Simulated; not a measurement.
## Nudged elastic band run: Zr₈Si₈Te₈H

input.yaml

```yaml
crystal:
  lattice:
    - [7.38, 0.0, 0.0]
    - [0.0, 7.38, 0.0]
    - [0.0, 0.0, 19.3612]
  atoms:
    - { symbol: Zr, position: [-0.0073241, 0.24999563, 0.15690223] }
    - { symbol: Zr, position: [0.22313031, 0.03530397, 0.36600772] }
    - { symbol: Si, position: [0.0, 0.0, 0.0516497] }
    - { symbol: Si, position: [0.25, 0.25, 0.0516497] }
    - { symbol: Te, position: [-0.02069671, 0.25004944, 0.45010969] }
    - { symbol: Te, position: [0.24376435, 0.00865692, 0.22039867] }
    - { symbol: Zr, position: [-0.00454706, 0.74999978, 0.15836676] }
    - { symbol: Zr, position: [0.22318884, 0.46471714, 0.36599288] }
    - { symbol: Si, position: [0.0, 0.5, 0.0516497] }
    - { symbol: Si, position: [0.25, 0.75, 0.0516497] }
    - { symbol: Te, position: [0.05870128, 0.74997181, 0.44501596] }
    - { symbol: Te, position: [0.24376135, 0.49132808, 0.22038563] }
    - { symbol: Zr, position: [0.50659224, 0.24999142, 0.15720065] }
    - { symbol: Zr, position: [0.76201264, -0.0394197, 0.3860674] }
    - { symbol: Si, position: [0.5, 0.0, 0.0516497] }
    - { symbol: Si, position: [0.75, 0.25, 0.0516497] }
    - { symbol: Te, position: [0.50957222, 0.24999189, 0.42330546] }
    - { symbol: Te, position: [0.75846793, 0.00549028, 0.23382228] }
    - { symbol: Zr, position: [0.50642171, 0.74999895, 0.1617138] }
    - { symbol: Zr, position: [0.76196629, 0.53943245, 0.3860577] }
    - { symbol: Si, position: [0.5, 0.5, 0.0516497] }
    - { symbol: Si, position: [0.75, 0.75, 0.0516497] }
    - { symbol: Te, position: [0.47474079, 0.75004955, 0.32502944] }
    - { symbol: Te, position: [0.75845608, 0.49451014, 0.23382072] }
    - { symbol: H, position: [0.67035642, 0.74999805, 0.43945232] }
basis:
  ecutwfc: 420.0
kpoints:
  mp_grid: { grid: [2, 2, 1] }
hamiltonian:
  xc: pbesol
scf:
  occupations: { method: fermi_dirac, width: 0.15 }
  lower_state_search: "off"
neb:
  images: 5
  f_tol: 0.05
  initial_path: linear
  max_iterations: 80
  spring: 10.0
  constraints: [{ sites: [2, 3, 8, 9, 14, 15, 20, 21] }]
  final_atoms:
    - { symbol: Zr, position: [-0.00454706, 0.24999978, 0.15836676] }
    - { symbol: Zr, position: [0.22318884, -0.03528286, 0.36599288] }
    - { symbol: Si, position: [0.0, 0.0, 0.0516497] }
    - { symbol: Si, position: [0.25, 0.25, 0.0516497] }
    - { symbol: Te, position: [0.05870128, 0.24997181, 0.44501596] }
    - { symbol: Te, position: [0.24376135, -0.00867192, 0.22038563] }
    - { symbol: Zr, position: [-0.0073241, 0.74999563, 0.15690223] }
    - { symbol: Zr, position: [0.22313031, 0.53530397, 0.36600772] }
    - { symbol: Si, position: [0.0, 0.5, 0.0516497] }
    - { symbol: Si, position: [0.25, 0.75, 0.0516497] }
    - { symbol: Te, position: [-0.02069671, 0.75004944, 0.45010969] }
    - { symbol: Te, position: [0.24376435, 0.50865692, 0.22039867] }
    - { symbol: Zr, position: [0.50642171, 0.24999895, 0.1617138] }
    - { symbol: Zr, position: [0.76196629, 0.03943245, 0.3860577] }
    - { symbol: Si, position: [0.5, 0.0, 0.0516497] }
    - { symbol: Si, position: [0.75, 0.25, 0.0516497] }
    - { symbol: Te, position: [0.47474079, 0.25004955, 0.32502944] }
    - { symbol: Te, position: [0.75845608, -0.00548986, 0.23382072] }
    - { symbol: Zr, position: [0.50659224, 0.74999142, 0.15720065] }
    - { symbol: Zr, position: [0.76201264, 0.4605803, 0.3860674] }
    - { symbol: Si, position: [0.5, 0.5, 0.0516497] }
    - { symbol: Si, position: [0.75, 0.75, 0.0516497] }
    - { symbol: Te, position: [0.50957222, 0.74999189, 0.42330546] }
    - { symbol: Te, position: [0.75846793, 0.50549028, 0.23382228] }
    - { symbol: H, position: [0.67035642, 1.24999805, 0.43945232] }
  order_check: true
```

Launched with:

```bash
$ dft run input.yaml --threads 4 --pin off --max-ram 10240MiB --backend cpu --events-out ev --progress --plain --runs-dir out
```

Output, in part (warnings, iteration lines):

```
NEB end point (image 0): max|allowed force component| = 1.583e-2 eV/Å (the criterion of neb.relax_end_points is 1.000e-2)
NEB iter   1: max|band force component| = 1.613e1 eV/Å  barrier→ = 5.2478 eV  barrier← = 5.2478 eV  Δτ_max = 0.2000 Å  (57 SCF iters)
NEB iter   2: max|band force component| = 4.929e0 eV/Å  barrier→ = 1.4767 eV  barrier← = 1.4767 eV  Δτ_max = 0.1991 Å  (43 SCF iters)
NEB iter   3: max|band force component| = 2.495e0 eV/Å  barrier→ = 0.5706 eV  barrier← = 0.5706 eV  Δτ_max = 0.1997 Å  (45 SCF iters)
NEB iter   4: max|band force component| = 1.111e0 eV/Å  barrier→ = 0.5059 eV  barrier← = 0.5059 eV  Δτ_max = 0.2000 Å  (40 SCF iters)
NEB iter   5: max|band force component| = 4.115e-1 eV/Å  barrier→ = 0.4517 eV  barrier← = 0.4517 eV  CI = image 1  Δτ_max = 0.2000 Å  (42 SCF iters)
NEB iter   6: max|band force component| = 2.839e-1 eV/Å  barrier→ = 0.4288 eV  barrier← = 0.4288 eV  CI = image 5  Δτ_max = 0.2000 Å  (39 SCF iters)
NEB iter   7: max|band force component| = 1.142e0 eV/Å  barrier→ = 0.4228 eV  barrier← = 0.4228 eV  CI = image 1  Δτ_max = 0.2000 Å  (38 SCF iters)
NEB iter   8: max|band force component| = 2.016e0 eV/Å  barrier→ = 0.4478 eV  barrier← = 0.4478 eV  CI = image 5  Δτ_max = 0.2000 Å  (39 SCF iters)
[... lines left out ...]
Error: NEB band did not converge after 80 iterations, 1 of which met `neb.f_tol` and sent the band, or an image, back on the path (`neb.climbing`): max|band force component| = 7.39e-1 eV/Å (threshold 5.0e-2); raise `neb.max_iterations` in a new run, which can start from the last band evaluated …
```

The run ended unconverged. The band force fell under the threshold earlier too, but the program's further tests of the path sent the band on. The band didn't meet its force threshold, so its energies are provisional: the largest band force was still 0.74 eV/Å, and over the last iterations the top moved between 0.38 and 0.41 eV. Neighbouring images lie up to 5.6 Å apart, so the band is torn or far too coarse. Inner images lie below an end point, which means an intermediate or an end that isn't the lowest structure nearby. Limits of this set-up: coarse k mesh, thin slab, slab without dipole correction.

Final band (atoms are numbered from 1 in the order of the input):

| image | path coordinate (Å) | energy (eV) | Zr19–Te23 (Å) | Zr13–Te17 (Å) |
| --- | --- | --- | --- | --- |
| 0 | 0.00 | 0.00 | 3.17 | 5.15 |
| 1 | 5.53 | -2.28 | 5.29 | 5.10 |
| 2 | 11.14 | -2.44 | 5.17 | 5.19 |
| 3 | 16.74 | -1.72 | 5.17 | 5.18 |
| 4 | 22.34 | -2.82 | 5.06 | 5.00 |
| 5 | 27.95 | 0.41 | 5.36 | 3.45 |
| 6 | 29.30 | 0.00 | 5.15 | 3.17 |

Run time: 41 min on 4 threads of AMD EPYC 9R45 96-Core Processor (Zen 5) (shared host), peak memory 7.2 GiB.
